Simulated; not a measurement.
# Hf3C2: what a guessed cell relaxes into, part 3 of 4

Aim: relax a trial structure of Hf3C2 and see where it ends.

DFT PBE, scalar-relativistic, plane waves, PAW.

## Step 4: Relaxation on the finer mesh

The end of the coarse run is made exact in the group found at a tolerance of 0.06 Å and reduced to its primitive cell.

Input file input.yaml:

```yaml
crystal:
  lattice:
    - [2.5366965333, 1.4645624264, 3.875796147]
    - [-2.5366965333, 1.4645624264, 3.875796147]
    - [0.0, -2.9291248527, 3.875796147]
  atoms:
    - { symbol: Hf, position: [0.6247040583, 0.6247040583, 0.6247040583] }
    - { symbol: Hf, position: [0.3752959417, 0.3752959417, 0.3752959417] }
    - { symbol: Hf, position: [0.0, 0.0, 0.0] }
    - { symbol: C, position: [0.2004198727, 0.2004198727, 0.2004198727] }
    - { symbol: C, position: [0.7995801273, 0.7995801273, 0.7995801273] }
basis:
  ecutwfc: 420
kpoints:
  mp_grid: { grid: [12, 12, 12] }
hamiltonian:
  xc: pbe
scf:
  occupations: { method: gaussian, width: 0.1 }
output:
  forces: true
  stress: true
  eigenvalues: true
  write_density: true
  write_potential: true
  elf: true
  volumetric_format: npy
relax:
  adjacent_minimum: "off"
  f_tol: 0.01
  max_steps: 80
  cell: { stress_tol: 0.05 }
```

Run with:

```
dft run input.yaml --threads 1 --pin off --max-ram 2560MiB --backend cpu --events-out ev --progress --plain --runs-dir out
```

What it wrote:

```text
Warning: RAYON_NUM_THREADS=1 ignored (pool sized by the plan → 1); use --threads N
Engine: dft, x86_64-unknown-linux-gnu
Pseudopotentials: kind: paw
Pseudopotential: Hf, paw, valence charge 26, recommended cutoff 420 eV (normal), Hf.paw
Pseudopotential: C, paw, valence charge 4, recommended cutoff 420 eV (normal), C.paw
Functional definition: PBE
  parameter kappa = 0.804
  parameter beta = 0.06672455060314922
  exchange = pbe_x(kappa = kappa, mu = beta*pi^2/3)
  correlation = pbe_c(beta = beta)
Crystal: 5 atoms, lattice volume = 86.395 Å³
Basis set: ecut = 420 eV, 1693 PW (Γ), exchange–correlation on 72×72×72 points (8 copies of the dense FFT grid, shifted against one another)
Bands: 52, of which v1, the nominal top of the filled ones, is band 43 counted from 1 (42 counted from 0)
Symmetry: 12 space group operations
Space group: R-3m (ITA 166), of the structure as read, at distance tolerance 4.4e-5 Å
k-points: 189 of 1728
Non-local potential: Hf, projectors of the file, l = 0: 3, l = 1: 2, l = 2: 2, l = 3: 3
Non-local potential: C, projectors of the file, l = 0: 2, l = 1: 2, l = 2: 1
PAW form: soft (Blöchl's): semilocal exchange-correlation on the pseudo side does not see the compensation charge
PAW one-centre angular grid: Hf, 590 points (default); XC on 64 Gauss nodes
PAW one-centre angular grid: C, 110 points (default); XC on 64 Gauss nodes
Initial density: superposition of atomic densities (neutral atoms: chi_scale 0, normalization atom), corrected by the library's trained network
Initial wavefunctions: pseudopotential atomic-orbital guess
Functional: x = pbe(κ = 0.804, μ = 0.2195149727645171), c = pbe(β = 0.06672455060314922)
SCF iter   1: F=—  HF=-47660.078799 eV  |F-HF|=—  |Δ(HF+E_count)|=         —  Δρ=8.68e-3  dr2=5.99e-2  ethr=1.77e-3  ⟨swp⟩=5.2  Hψ=28781  notcnv=0  defer=12
preconditioner: auto → Kerker (q_TF=auto, 2.726 Å⁻¹)  [metal: Δε(μ)=0.004 eV  Ē_g=16.185 eV  σ=0.100 eV  W_gap=0.03  n_scr=26 (ndim 8)  ℏωp=35.7 eV  f_vac=0.000  D(μ)=4.65/eV (n_scr^D=56)]
SCF iter   2: F=—  HF=-47660.069999 eV  |F-HF|=—  |Δ(HF+E_count)|=   8.80e-3  Δρ=4.55e-3  dr2=1.20e-2  ethr=6.96e-5  ⟨swp⟩=2.0  Hψ=12626  notcnv=0  defer=18
SCF iter   3: F=—  HF=-47660.069522 eV  |F-HF|=—  |Δ(HF+E_count)|=   4.77e-4  Δρ=1.74e-3  dr2=2.15e-3  ethr=1.39e-5  ⟨swp⟩=2.9  Hψ=17696  notcnv=0  defer=18
SCF iter   4: F=—  HF=-47660.069888 eV  |F-HF|=—  |Δ(HF+E_count)|=   3.66e-4  Δρ=5.10e-4  dr2=2.00e-4  ethr=2.50e-6  ⟨swp⟩=2.0  Hψ=15391  notcnv=0  defer=18
SCF iter   5: F=—  HF=-47660.069741 eV  |F-HF|=—  |Δ(HF+E_count)|=   1.46e-4  Δρ=2.75e-4  dr2=5.56e-5  ethr=2.33e-7  ⟨swp⟩=2.8  Hψ=17851  notcnv=0  defer=18
SCF iter   6: F=—  HF=-47660.069740 eV  |F-HF|=—  |Δ(HF+E_count)|=   1.10e-6  Δρ=7.53e-5  dr2=3.59e-6  ethr=6.46e-8  ⟨swp⟩=2.0  Hψ=16458  notcnv=0  defer=18
SCF iter   7: F=—  HF=-47660.069742 eV  |F-HF|=—  |Δ(HF+E_count)|=   1.94e-6  Δρ=2.99e-5  dr2=9.75e-7  ethr=4.18e-9  ⟨swp⟩=2.1  Hψ=17404  notcnv=0  defer=18
SCF iter   8: F=-47660.069741 eV  HF=-47660.069741 eV  |F-HF|=1.00e-8  |Δ(HF+E_count)|=   7.67e-7  Δρ=1.07e-5  dr2=7.21e-8  ethr=1.16e-10  ⟨swp⟩=13.2  Hψ=88359  notcnv=0
SCF 1 converged in 8 iterations: F = -47660.069741 eV  dr2 = 7.21e-8
  Residual-converged pass: ⟨swp⟩=1.1  Hψ=10746  notcnv=0  max |occ|·‖R‖ = 7.1e-9 eV (tolerance 1.0e-8 eV)  dr2=7.21e-8  dr2_onsite=2.60e-8  max |Δocc| = 6.9e-12
relax step   1: F+E_penalty+E_count = -47660.06974147 eV  Δ(F+E_penalty+E_count) = +0.000e0 eV  max|allowed force component| = 5.569e-2 eV/Å  Δτ_max = 0.0000 Å  P = +0.003 GPa  Ω = 86.395 Å³  (8 SCF iters, dr2 threshold 1.00e-7 eV, accepted)
Crystal: 5 atoms, lattice volume = 86.645 Å³
Initial density: handed on by an earlier stage of this run
Initial wavefunctions: those handed on with the density
iter 1 solved again at ethr=3.30e-6 eV; its pass at ethr=3.10e-3 eV (dr2=2.84e-3 eV) is discarded
SCF iter   1: F=—  HF=-47660.068873 eV  |F-HF|=—  |Δ(HF+E_count)|=         —  Δρ=1.79e-3  dr2=2.94e-3  ethr=3.30e-6  ⟨swp⟩=2.0  Hψ=41145  notcnv=0
preconditioner: auto → Kerker (q_TF=auto, 2.725 Å⁻¹)  [metal: Δε(μ)=0.002 eV  Ē_g=16.192 eV  σ=0.100 eV  W_gap=0.01  n_scr=26 (ndim 8)  ℏωp=35.7 eV  f_vac=0.000  D(μ)=4.66/eV (n_scr^D=56)]
SCF iter   2: F=—  HF=-47660.068399 eV  |F-HF|=—  |Δ(HF+E_count)|=   4.74e-4  Δρ=9.98e-4  dr2=9.35e-4  ethr=3.30e-6  ⟨swp⟩=1.1  Hψ=9846  notcnv=0
SCF iter   3: F=—  HF=-47660.068190 eV  |F-HF|=—  |Δ(HF+E_count)|=   2.09e-4  Δρ=1.71e-4  dr2=4.55e-5  ethr=1.09e-6  ⟨swp⟩=2.0  Hψ=15665  notcnv=0
SCF iter   4: F=—  HF=-47660.068154 eV  |F-HF|=—  |Δ(HF+E_count)|=   3.58e-5  Δρ=1.06e-4  dr2=1.37e-5  ethr=5.29e-8  ⟨swp⟩=2.3  Hψ=18075  notcnv=0
SCF iter   5: F=—  HF=-47660.068152 eV  |F-HF|=—  |Δ(HF+E_count)|=   2.92e-6  Δρ=3.31e-5  dr2=1.17e-6  ethr=1.59e-8  ⟨swp⟩=2.0  Hψ=15914  notcnv=0
SCF iter   6: F=-47660.068151 eV  HF=-47660.068151 eV  |F-HF|=1.04e-7  |Δ(HF+E_count)|=   1.06e-7  Δρ=1.14e-5  dr2=1.59e-7  ethr=3.06e-10  ⟨swp⟩=10.5  Hψ=85895  notcnv=0
SCF 2 converged in 6 iterations: F = -47660.068151 eV  dr2 = 1.59e-7
  Residual-converged pass: ⟨swp⟩=1.0  Hψ=10587  notcnv=0  max |occ|·‖R‖ = 7.1e-9 eV (tolerance 1.0e-8 eV)  dr2=1.59e-7  dr2_onsite=5.50e-8  max |Δocc| = 2.0e-10
relax step   2: F+E_penalty+E_count = -47660.06815131 eV  Δ(F+E_penalty+E_count) = +1.590e-3 eV  max|allowed force component| = 1.593e-1 eV/Å  Δτ_max = 0.0084 Å  P = -0.358 GPa  Ω = 86.645 Å³  energy of the carried Pulay correction = -2.292e-4 eV  (6 SCF iters, dr2 threshold 2.63e-7 eV, rejected (line search))
Crystal: 5 atoms, lattice volume = 86.459 Å³
iter 1 solved again at ethr=1.73e-6 eV; its pass at ethr=3.10e-3 eV (dr2=1.49e-3 eV) is discarded
SCF iter   1: F=—  HF=-47660.070354 eV  |F-HF|=—  |Δ(HF+E_count)|=         —  Δρ=1.38e-3  dr2=1.51e-3  ethr=1.73e-6  ⟨swp⟩=2.1  Hψ=40275  notcnv=0
preconditioner: auto → Kerker (q_TF=auto, 2.726 Å⁻¹)  [metal: Δε(μ)=0.002 eV  Ē_g=16.199 eV  σ=0.100 eV  W_gap=0.01  n_scr=26 (ndim 8)  ℏωp=35.7 eV  f_vac=0.000  D(μ)=4.73/eV (n_scr^D=56)]
SCF iter   2: F=—  HF=-47660.070096 eV  |F-HF|=—  |Δ(HF+E_count)|=   2.59e-4  Δρ=7.54e-4  dr2=5.15e-4  ethr=1.73e-6  ⟨swp⟩=1.0  Hψ=9836  notcnv=0
SCF iter   3: F=—  HF=-47660.069961 eV  |F-HF|=—  |Δ(HF+E_count)|=   1.35e-4  Δρ=1.36e-4  dr2=2.87e-5  ethr=5.99e-7  ⟨swp⟩=2.0  Hψ=15706  notcnv=0
SCF iter   4: F=—  HF=-47660.069947 eV  |F-HF|=—  |Δ(HF+E_count)|=   1.39e-5  Δρ=7.34e-5  dr2=6.16e-6  ethr=3.33e-8  ⟨swp⟩=2.0  Hψ=17971  notcnv=0
SCF iter   5: F=—  HF=-47660.069949 eV  |F-HF|=—  |Δ(HF+E_count)|=   1.61e-6  Δρ=3.40e-5  dr2=1.23e-6  ethr=7.17e-9  ⟨swp⟩=2.0  Hψ=17005  notcnv=0
SCF iter   6: F=—  HF=-47660.069948 eV  |F-HF|=—  |Δ(HF+E_count)|=   2.09e-7  Δρ=1.38e-5  dr2=1.47e-7  ethr=1.43e-9  ⟨swp⟩=2.0  Hψ=15644  notcnv=0
SCF iter   7: F=—  HF=-47660.069948 eV  |F-HF|=—  |Δ(HF+E_count)|=   1.43e-8  Δρ=3.27e-6  dr2=1.02e-8  ethr=1.71e-10  ⟨swp⟩=2.1  Hψ=17977  notcnv=0
SCF iter   8: F=—  HF=-47660.069948 eV  |F-HF|=—  |Δ(HF+E_count)|=   1.47e-9  Δρ=2.67e-6  dr2=6.70e-9  ethr=1.19e-11  ⟨swp⟩=2.1  Hψ=17936  notcnv=0
SCF iter   9: F=—  HF=-47660.069948 eV  |F-HF|=—  |Δ(HF+E_count)|=   2.91e-9  Δρ=9.86e-7  dr2=1.11e-9  ethr=7.79e-12  ⟨swp⟩=2.4  Hψ=16820  notcnv=0
SCF iter  10: F=—  HF=-47660.069948 eV  |F-HF|=—  |Δ(HF+E_count)|=  5.09e-11  Δρ=2.79e-7  dr2=7.84e-11  ethr=1.29e-12  ⟨swp⟩=2.1  Hψ=17964  notcnv=0
SCF iter  11: F=-47660.069948 eV  HF=-47660.069948 eV  |F-HF|=1.46e-11  |Δ(HF+E_count)|=  2.18e-11  Δρ=7.02e-8  dr2=4.36e-12  ethr=1.00e-12  ⟨swp⟩=6.6  Hψ=53212  notcnv=0
SCF 3 converged in 11 iterations: F = -47660.069948 eV  dr2 = 4.36e-12
relax step   3: F+E_penalty+E_count = -47660.06994838 eV  Δ(F+E_penalty+E_count) = -2.069e-4 eV  max|allowed force component| = 1.023e-2 eV/Å  Δτ_max = 0.0028 Å  P = -0.000 GPa  Ω = 86.459 Å³  energy of the carried Pulay correction = -5.844e-5 eV  (11 SCF iters, accepted)
Crystal: 5 atoms, lattice volume = 86.476 Å³
iter 1 solved again at ethr=1.40e-8 eV; its pass at ethr=3.10e-3 eV (dr2=1.20e-5 eV) is discarded
SCF iter   1: F=—  HF=-47660.069942 eV  |F-HF|=—  |Δ(HF+E_count)|=         —  Δρ=9.38e-5  dr2=1.21e-5  ethr=1.40e-8  ⟨swp⟩=2.6  Hψ=40500  notcnv=0
preconditioner: auto → Kerker (q_TF=auto, 2.726 Å⁻¹)  [metal: Δε(μ)=0.001 eV  Ē_g=16.196 eV  σ=0.100 eV  W_gap=0.01  n_scr=26 (ndim 8)  ℏωp=35.7 eV  f_vac=0.000  D(μ)=4.72/eV (n_scr^D=56)]
SCF iter   2: F=—  HF=-47660.069936 eV  |F-HF|=—  |Δ(HF+E_count)|=   5.32e-6  Δρ=3.02e-5  dr2=7.32e-7  ethr=1.40e-8  ⟨swp⟩=2.0  Hψ=11611  notcnv=0
SCF iter   3: F=—  HF=-47660.069939 eV  |F-HF|=—  |Δ(HF+E_count)|=   2.48e-6  Δρ=1.26e-5  dr2=1.30e-7  ethr=8.52e-10  ⟨swp⟩=2.0  Hψ=15593  notcnv=0
SCF iter   4: F=—  HF=-47660.069939 eV  |F-HF|=—  |Δ(HF+E_count)|=   1.73e-8  Δρ=4.68e-6  dr2=2.15e-8  ethr=1.51e-10  ⟨swp⟩=2.0  Hψ=17975  notcnv=0
SCF iter   5: F=-47660.069939 eV  HF=-47660.069939 eV  |F-HF|=2.30e-9  |Δ(HF+E_count)|=   9.34e-9  Δρ=2.16e-6  dr2=5.42e-9  ethr=7.60e-12  ⟨swp⟩=10.0  Hψ=68677  notcnv=0
SCF 4 converged in 5 iterations: F = -47660.069939 eV  dr2 = 5.42e-9
relax step   4: F+E_penalty+E_count = -47660.06993884 eV  Δ(F+E_penalty+E_count) = +9.533e-6 eV  max|allowed force component| = 1.506e-3 eV/Å  Δτ_max = 0.0003 Å  P = +0.006 GPa  Ω = 86.476 Å³  energy of the carried Pulay correction = -7.391e-5 eV  (5 SCF iters, dr2 threshold 6.54e-9 eV, accepted)
Initial wavefunctions: pseudopotential atomic-orbital guess (no wavefunctions were taken with the density)
iter 1 solved again at ethr=3.30e-8 eV; its pass at ethr=3.10e-3 eV (dr2=2.84e-5 eV) is discarded
SCF iter   1: F=—  HF=-47660.069989 eV  |F-HF|=—  |Δ(HF+E_count)|=         —  Δρ=3.73e-6  dr2=7.60e-9  ethr=3.30e-8  ⟨swp⟩=3.8  Hψ=60902  notcnv=0
preconditioner: auto → Kerker (q_TF=auto, 2.726 Å⁻¹)  [metal: Δε(μ)=0.002 eV  Ē_g=16.196 eV  σ=0.100 eV  W_gap=0.01  n_scr=26 (ndim 8)  ℏωp=35.7 eV  f_vac=0.000  D(μ)=4.73/eV (n_scr^D=56)]
SCF iter   2: F=—  HF=-47660.069988 eV  |F-HF|=—  |Δ(HF+E_count)|=   1.10e-6  Δρ=2.21e-6  dr2=2.87e-9  ethr=8.84e-12  ⟨swp⟩=3.8  Hψ=26924  notcnv=0
SCF iter   3: F=—  HF=-47660.069988 eV  |F-HF|=—  |Δ(HF+E_count)|=   1.23e-9  Δρ=1.21e-6  dr2=1.03e-9  ethr=3.34e-12  ⟨swp⟩=2.3  Hψ=16671  notcnv=0
SCF iter   4: F=—  HF=-47660.069988 eV  |F-HF|=—  |Δ(HF+E_count)|=  3.20e-10  Δρ=2.91e-7  dr2=7.12e-11  ethr=1.20e-12  ⟨swp⟩=2.0  Hψ=15766  notcnv=0
SCF iter   5: F=-47660.069988 eV  HF=-47660.069988 eV  |F-HF|=2.18e-11  |Δ(HF+E_count)|=  2.18e-11  Δρ=1.38e-7  dr2=1.70e-11  ethr=1.00e-12  ⟨swp⟩=7.8  Hψ=55975  notcnv=0
SCF 5 converged in 5 iterations: F = -47660.069988 eV  dr2 = 1.70e-11
relax step   5: F+E_penalty+E_count = -47660.06998814 eV  Δ(F+E_penalty+E_count) = -4.930e-5 eV  max|allowed force component| = 1.465e-3 eV/Å  Δτ_max = 0.0000 Å  P = +0.006 GPa  Ω = 86.476 Å³  stress off target by 2.21e-2 GPa  SCF on the basis re-selected at this cell (its energy is not comparable with the rows above)  (5 SCF iters)
basis re-selected at this cell: Δ(F+E_penalty+E_count) = -4.930e-5 eV, ΔP = +0.000 GPa vs the last step (what re-selecting the basis moved, of the pressure what is left beyond the Pulay correction that the steps carried, after the strain that the cell walked since its last selection, with what the two solves' SCF thresholds leave and, on support functions, any second-order correction that the steps lacked; it is no measure of the basis error at this ecutwfc). This SCF's stress stands 2.21e-2 GPa from its target on what of the cell is left free (relax.cell.stress_tol is 5.00e-2 GPa) and its largest allowed force component is 1.46e-3 eV/Å (relax.f_tol is 1.00e-2 eV/Å): within both
SCF converged after 5 iterations
Free energy (F): -47660.069988 eV
Harris-Foulkes:  -47660.069988 eV  (|F-HF|=2.18e-11)
Internal energy: -47660.046355 eV  (E = F + TS)
E sigma→0 (E₀):  -47660.058171 eV
Entropy (-TS):   -0.023633 eV (-4.727 meV/atom)
Fermi energy:    16.362954 eV
--- Per-component energies (eV) ---
  E_band       = -56.690360
  E_kinetic    = 1443.449452
  E_local      = -17412.400169  (includes V_loc(G=0)·N_el)
  E_nonlocal   = -3676.018650
  E_hartree    = 8127.029517
  E_xc         = -994.907554
  E_vxc        = -915.598150  (∫ρ·V_xc dr)
  E_paw        = -20982.031915  (= ΣΔE_a)
  E_vpaw       = 4249.818127  (= ΣTr[D̂ρ^β])
  E_aug_tail   = 0.000004  (compensation charges beyond the density's cutoff)
  E_ewald      = -14165.167039
  E_smearing   = -0.023633  (= −TS)
  E_closure    = -0.000000  (closes the sum)
  Σ components = -47660.069988   (vs F -47660.069988, Δ=0.00e0)
--- Forces (eV/Å), atoms counted from 1 ---
  atom   1  Hf    -0.00000000     0.00000000     0.00146462
  atom   2  Hf     0.00000000    -0.00000000    -0.00146462
  atom   3  Hf    -0.00000000     0.00000000    -0.00000000
  atom   4  C     -0.00000000    -0.00000000    -0.00022759
  atom   5  C      0.00000000     0.00000000     0.00022759
  max |Σ_I F_I| component: 2.08e-17 eV/Å
--- Stress (GPa, compression-positive) ---
       -0.001967       0.000000       0.000000
        0.000000      -0.001967       0.000000
        0.000000       0.000000       0.022085
  P = ⅓ Tr σ = 0.0061 GPa (0.061 kbar)
--- Band table (eV; the first three rows and the last of 189) ---
  k-point 0: bands = ["-45.2434", "-45.0871", "-45.0293", "-14.2312", "-14.2312", "-14.1110", "-13.9699", "-13.9699", "-13.8293", "-13.6162", "-13.4734", "-13.4734", "4.7346", "4.7388", "4.7814", "4.7814", "4.8354", "4.8354", "4.8364", "4.8697", "4.8953", "4.9127", "4.9271", "4.9271", "4.9380", "4.9380", "4.9410", "4.9474", "4.9594", "4.9594", "4.9733", "4.9901", "4.9901", "5.8229", "8.6203", "13.0657", "13.1124", "13.1124", "14.0839", "14.3742", "14.3742", "15.2058", "17.2444", "17.2444", "17.3483", "17.3483", "18.8420", "19.1675", "19.1675", "20.9842", "20.9842", "21.4390"]
  k-point 1: bands = ["-45.2424", "-45.0874", "-45.0301", "-14.2491", "-14.2428", "-14.1125", "-13.9474", "-13.9455", "-13.8216", "-13.6167", "-13.4933", "-13.4776", "4.7353", "4.7395", "4.7813", "4.7814", "4.8346", "4.8354", "4.8363", "4.8737", "4.8961", "4.9121", "4.9265", "4.9276", "4.9372", "4.9385", "4.9412", "4.9465", "4.9589", "4.9591", "4.9723", "4.9900", "4.9903", "5.8708", "8.5711", "12.9972", "13.0412", "13.1762", "14.0120", "14.4803", "14.6283", "15.1959", "16.8182", "16.9559", "17.5098", "17.6516", "18.8214", "19.1550", "19.2271", "20.9176", "20.9717", "21.2545"]
  k-point 2: bands = ["-45.2396", "-45.0881", "-45.0322", "-14.2884", "-14.2609", "-14.1153", "-13.8996", "-13.8943", "-13.7921", "-13.6211", "-13.5469", "-13.4899", "4.7374", "4.7413", "4.7810", "4.7814", "4.8329", "4.8356", "4.8365", "4.8829", "4.8985", "4.9107", "4.9250", "4.9289", "4.9353", "4.9397", "4.9411", "4.9444", "4.9575", "4.9582", "4.9699", "4.9895", "4.9907", "6.0102", "8.4307", "12.8849", "12.8881", "13.3624", "13.9156", "14.7244", "15.1419", "15.1705", "16.2350", "16.7064", "17.4186", "17.8687", "18.7855", "19.2157", "19.3957", "20.7560", "20.8376", "20.9100"]
  k-point 188: bands = ["-45.2402", "-45.0621", "-45.0576", "-14.2160", "-14.2160", "-14.1429", "-14.0251", "-14.0251", "-13.8000", "-13.6345", "-13.4352", "-13.4352", "4.7342", "4.7392", "4.7815", "4.7815", "4.8334", "4.8334", "4.8392", "4.8927", "4.9137", "4.9343", "4.9343", "4.9356", "4.9356", "4.9365", "4.9400", "4.9466", "4.9519", "4.9596", "4.9596", "4.9826", "4.9826", "7.0748", "8.1091", "11.6644", "13.6319", "13.6319", "13.7105", "14.9248", "14.9248", "15.1803", "16.1069", "16.1069", "18.6514", "18.6514", "18.9518", "18.9518", "19.1315", "19.8787", "19.8787", "20.8260"]
--- Relaxed structure (4 steps of the walk, 3 accepted, 1 SCFs on fresh bases) ---
  F+E_penalty+E_count = -47660.06998814 eV   max|allowed force component| = 1.465e-3 eV/Å   (the final SCF, on the basis selected at the relaxed cell)
  cell:  # Å, volume = 86.4757 Å³
    - [2.5386259365505, 1.465676367855854, 3.8735204080491528]
    - [-2.5386259365505, 1.465676367855854, 3.8735204080491528]
    - [-3.930774571017395e-34, -2.931352735661737, 3.8735204080680607]
  atoms:
    - { symbol: Hf, position: [0.6246244011356272, 0.6246244011356272, 0.6246244011356271] }
    - { symbol: Hf, position: [0.375375598864373, 0.375375598864373, 0.375375598864373] }
    - { symbol: Hf, position: [8.858326778009031e-21, 8.858326778009156e-21, 8.858326778241106e-21] }
    - { symbol: C, position: [0.20067809646870946, 0.20067809646870946, 0.2006780964687094] }
    - { symbol: C, position: [0.7993219035312908, 0.7993219035312908, 0.7993219035312907] }
```

It took 5.1 min on 1 thread of Intel Xeon at 2.70GHz, shared host; peak memory 0.86 GiB.

Relaxation path:

```
step  E - E(step 1) (eV/cell)  largest force component (eV/Å)  pressure (GPa)  volume (Å³)
   1                   0.0000                          0.0557            0.00        86.40
   2                   0.0016                          0.1593           -0.36        86.65
   3                  -0.0002                          0.0102            0.00        86.46
   4                  -0.0002                          0.0015            0.01        86.48
   5                  -0.0002                          0.0015            0.01        86.48
```

Step 1 is the start. Step 5 repeats the geometry before it on a plane-wave basis chosen anew for that cell, so its energy need not be comparable with the rows above. Step 2 was tried and not accepted.

Lengths and angles in the start's conventional setting:

|  | before | after | change |
| --- | --- | --- | --- |
| a (Å) | 5.073 | 5.077 | +0.1 % |
| b (Å) | 5.073 | 5.077 | +0.1 % |
| c (Å) | 11.627 | 11.621 | -0.1 % |
| volume (Å³/atom) | 17.28 | 17.30 | +0.1 % |
| shortest distance (Å) | 2.033 | 2.030 | -0.2 % |
| space group (0.01 Å) | R-3m | R-3m | same |

Forces and stress were held to the start's 12 operations: a distortion of lower symmetry was not tested.

The maps below are laid out on this run's own conventional cell (a, b, c = 5.077, 5.077, 11.621 Å).

Density in a lattice plane of the grid's cell (edges 5.08 and 11.62 Å, at 0.000 of the third edge), which holds Hf and C.

Values in e/Å³, 12 rows by 6 columns:
```
 0.95  0.19  0.13  0.16  0.13  0.19
 1.92  0.38  0.08  0.10  0.08  0.38
 1.56  0.38  0.13  0.14  0.13  0.38
12.66  0.87  0.22  0.24  0.22  0.87
13.34  0.88  0.13  0.12  0.13  0.88
 0.24  0.11  0.08  0.10  0.08  0.11
13.34  0.88  0.13  0.12  0.13  0.88
12.66  0.87  0.22  0.24  0.22  0.87
 1.56  0.38  0.13  0.14  0.13  0.38
 1.92  0.38  0.08  0.10  0.08  0.38
 0.95  0.19  0.13  0.16  0.13  0.19
35.56  2.12  0.22  0.22  0.22  2.12
```
Columns run along the first of these edges and rows up along the second, over one cell in 6 and 12 even steps from the bottom left corner. Atoms in the plane (fractional): Hf at (1.00, 0.62), Hf at (1.00, 0.38), Hf at (0.00, 0.00), C at (1.00, 0.20), C at (1.00, 0.80).

ELF in the same plane.

Values, 12 rows by 6 columns:
```
0.32 0.08 0.29 0.27 0.29 0.08
0.80 0.70 0.13 0.26 0.13 0.70
0.89 0.67 0.29 0.18 0.29 0.67
0.84 0.27 0.54 0.31 0.54 0.27
0.83 0.32 0.29 0.21 0.29 0.32
0.21 0.14 0.12 0.08 0.12 0.14
0.83 0.32 0.29 0.21 0.29 0.32
0.84 0.27 0.54 0.31 0.54 0.27
0.89 0.67 0.29 0.18 0.29 0.67
0.80 0.70 0.13 0.26 0.13 0.70
0.32 0.08 0.29 0.27 0.29 0.08
0.77 0.54 0.54 0.31 0.54 0.54
```
Columns run along the first of these edges and rows up along the second, over one cell in 6 and 12 even steps from the bottom left corner. Atoms in the plane (fractional): Hf at (1.00, 0.62), Hf at (1.00, 0.38), Hf at (0.00, 0.00), C at (1.00, 0.20), C at (1.00, 0.80).

Both are smooth fields of the valence electrons: close to the nuclei they are not physical.

The highest ELF values outside the cores: 0.93 on the C–Hf line, 0.8 Å from C; 0.93 in the shell around C, 0.6 Å from C; 0.55 between the atoms, 1.7 Å from Hf.

(Continued in part 4 of 4.)
